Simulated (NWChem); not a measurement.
**TPSSh/def2-TZVPP run of BrCl (bromine chloride)**

Aim: the vertical ionisation energy of BrCl (bromine chloride) at TPSSh/def2-TZVPP, from 2 runs. 

Program for the calculation: NWChem 7.3.0.

2 further runs of the same task are left out: 2 that didn't finish.

**Experimental background.**

From NIST CCCBDB, for the gas: dipole moment 0.52 D.

How close the calculation comes is told below.

**1. The molecule**

BrCl has 2 atoms, charge 0, and is taken as a singlet. As SMILES, `ClBr`. The bond length is the measured one.

Bond lengths: Cl1–Br2 2.136 Å.

**2. The energy at TPSSh/def2-TZVPP**

Input file m1.nw:

```
start m1
title "BrCl"
memory 2200 mb

geometry units angstrom noautosym nocenter noautoz
  Cl    0.000000    0.000000    0.000000
  Br    0.000000    0.000000    2.136065
end

basis spherical bse
  * library def2-TZVPP
end

dft
  xc xctpssh
  mult 1
  grid fine
  convergence energy 1e-08
  iterations 100
  mulliken
  noprint "final vectors analysis"
end

task dft energy
```

Command:

```sh
$ nwchem m1.nw > m1.out
```

What it wrote:

```text
[...]
          Wavefunction type:  closed shell.
          No. of atoms     :     2
          No. of electrons :    52
[...]
          Charge           :     0
          Spin multiplicity:     1
[...]
          AO basis - number of functions:    90
[...]
              XC Information
              --------------
                  TPSS hybrid Method XC Functional
                     Hartree-Fock (Exact) Exchange  0.100
                  TPSS metaGGA Exchange Functional  0.900
             TPSS03 metaGGA Correlation Functional  1.000
[...]
 d= 0,ls=0.0,diis     1  -3034.2467771188 -3.18D+03  5.55D-03  7.00D-01     1.7
[...]
 d= 0,ls=0.0,diis     8  -3034.2766687526 -3.98D-10  2.33D-06  1.38D-07     9.5
         Total DFT energy =    -3034.276668752607
      One electron energy =    -4510.249936972920
           Coulomb energy =     1448.046563547830
    Exchange-Corr. energy =     -119.475393650751
 Nuclear repulsion energy =      147.402098323235
[...]
      Total Density - Mulliken Population Analysis
     ---------------------------------------------
    Atom       Charge   Shell Charges
 -----------   ------   -------------------------------------------------------
    1 Cl  17    17.07   2.01  0.44  1.52  1.16  0.84  4.18  1.67  1.10  2.78  1.30  0.00  0.01  0.05  0.01
    2 Br  35    34.93   2.00  2.01  1.16  0.78  1.09  0.94  6.00  5.92  1.30  2.64  1.01  8.94  1.02  0.05  0.07  0.01
[...]
```

Run time: 10 s. Hardware: 1 thread of AMD EPYC 9R45 (Zen 5), shared host; peak memory 0.11 GiB.

**3. The doublet cation**

Input file work.nw:

```
start work
memory 2200 mb
charge 1

geometry noautosym nocenter noautoz
 Cl       0.000000       0.000000       0.000000
 Br       0.000000       0.000000       2.136065
end

basis spherical bse
 * library def2-TZVPP
end

dft
 xc xctpssh
 mult 2
 grid fine
 convergence energy 1e-08
 maxiter 100
 mulliken
 noprint "final vectors analysis"
end

task dft energy
```

Command:

```sh
$ nwchem work.nw > work.out
```

What it wrote:

```text
[...]
          Wavefunction type:  spin polarized.
          No. of atoms     :     2
          No. of electrons :    51
[...]
          Charge           :     1
          Spin multiplicity:     2
[...]
          AO basis - number of functions:    90
[...]
              XC Information
              --------------
                  TPSS hybrid Method XC Functional
                     Hartree-Fock (Exact) Exchange  0.100
                  TPSS metaGGA Exchange Functional  0.900
             TPSS03 metaGGA Correlation Functional  1.000
[...]
 d= 0,ls=0.0,diis     1  -3033.5717041329 -3.18D+03  1.02D-02  2.54D+00     2.1
[...]
 d= 0,ls=0.0,diis    13  -3033.8776642556 -1.04D-09  1.92D-07  7.32D-11    18.9
[...]
         Total DFT energy =    -3033.877664255648
      One electron energy =    -4493.951198209347
           Coulomb energy =     1431.796372525791
    Exchange-Corr. energy =     -119.124936895326
 Nuclear repulsion energy =      147.402098323235
[...]
      Total Density - Mulliken Population Analysis
     ---------------------------------------------
    Atom       Charge   Shell Charges
 -----------   ------   -------------------------------------------------------
    1 Cl  17    16.63   2.01  0.44  1.52  1.22  0.79  4.18  1.67  1.06  2.72  0.95  0.00  0.01  0.06  0.01
    2 Br  35    34.37   2.00  2.01  1.16  0.77  1.16  0.87  6.00  5.92  1.24  2.52  0.61  8.95  1.01  0.05  0.07  0.01
[...]
      <S2> =      0.7532 (Exact =     0.7500)
[...]
```

Run time: 20 s. Hardware: 1 thread of AMD EPYC 9R45 (Zen 5), shared host; peak memory 0.12 GiB.

**4. Summary of results**

Level: TPSSh/def2-TZVPP.

```
                                          quantity           value
                        singlet BrCl: total energy  -3034.27667 Eh
                       singlet BrCl: dipole moment          0.44 D
                      doublet cation: total energy  -3033.87766 Eh
                              doublet cation: ⟨S²⟩           0.753
vertical ionisation energy (to the doublet cation)       10.857 eV
```

In words: The vertical ionisation energy comes to 10.86 eV (1048 kJ/mol). At TPSSh/def2-TZVPP: The measured dipole moment is 0.52 D (NIST CCCBDB); the computed value is 0.08 D (16 %) too low.
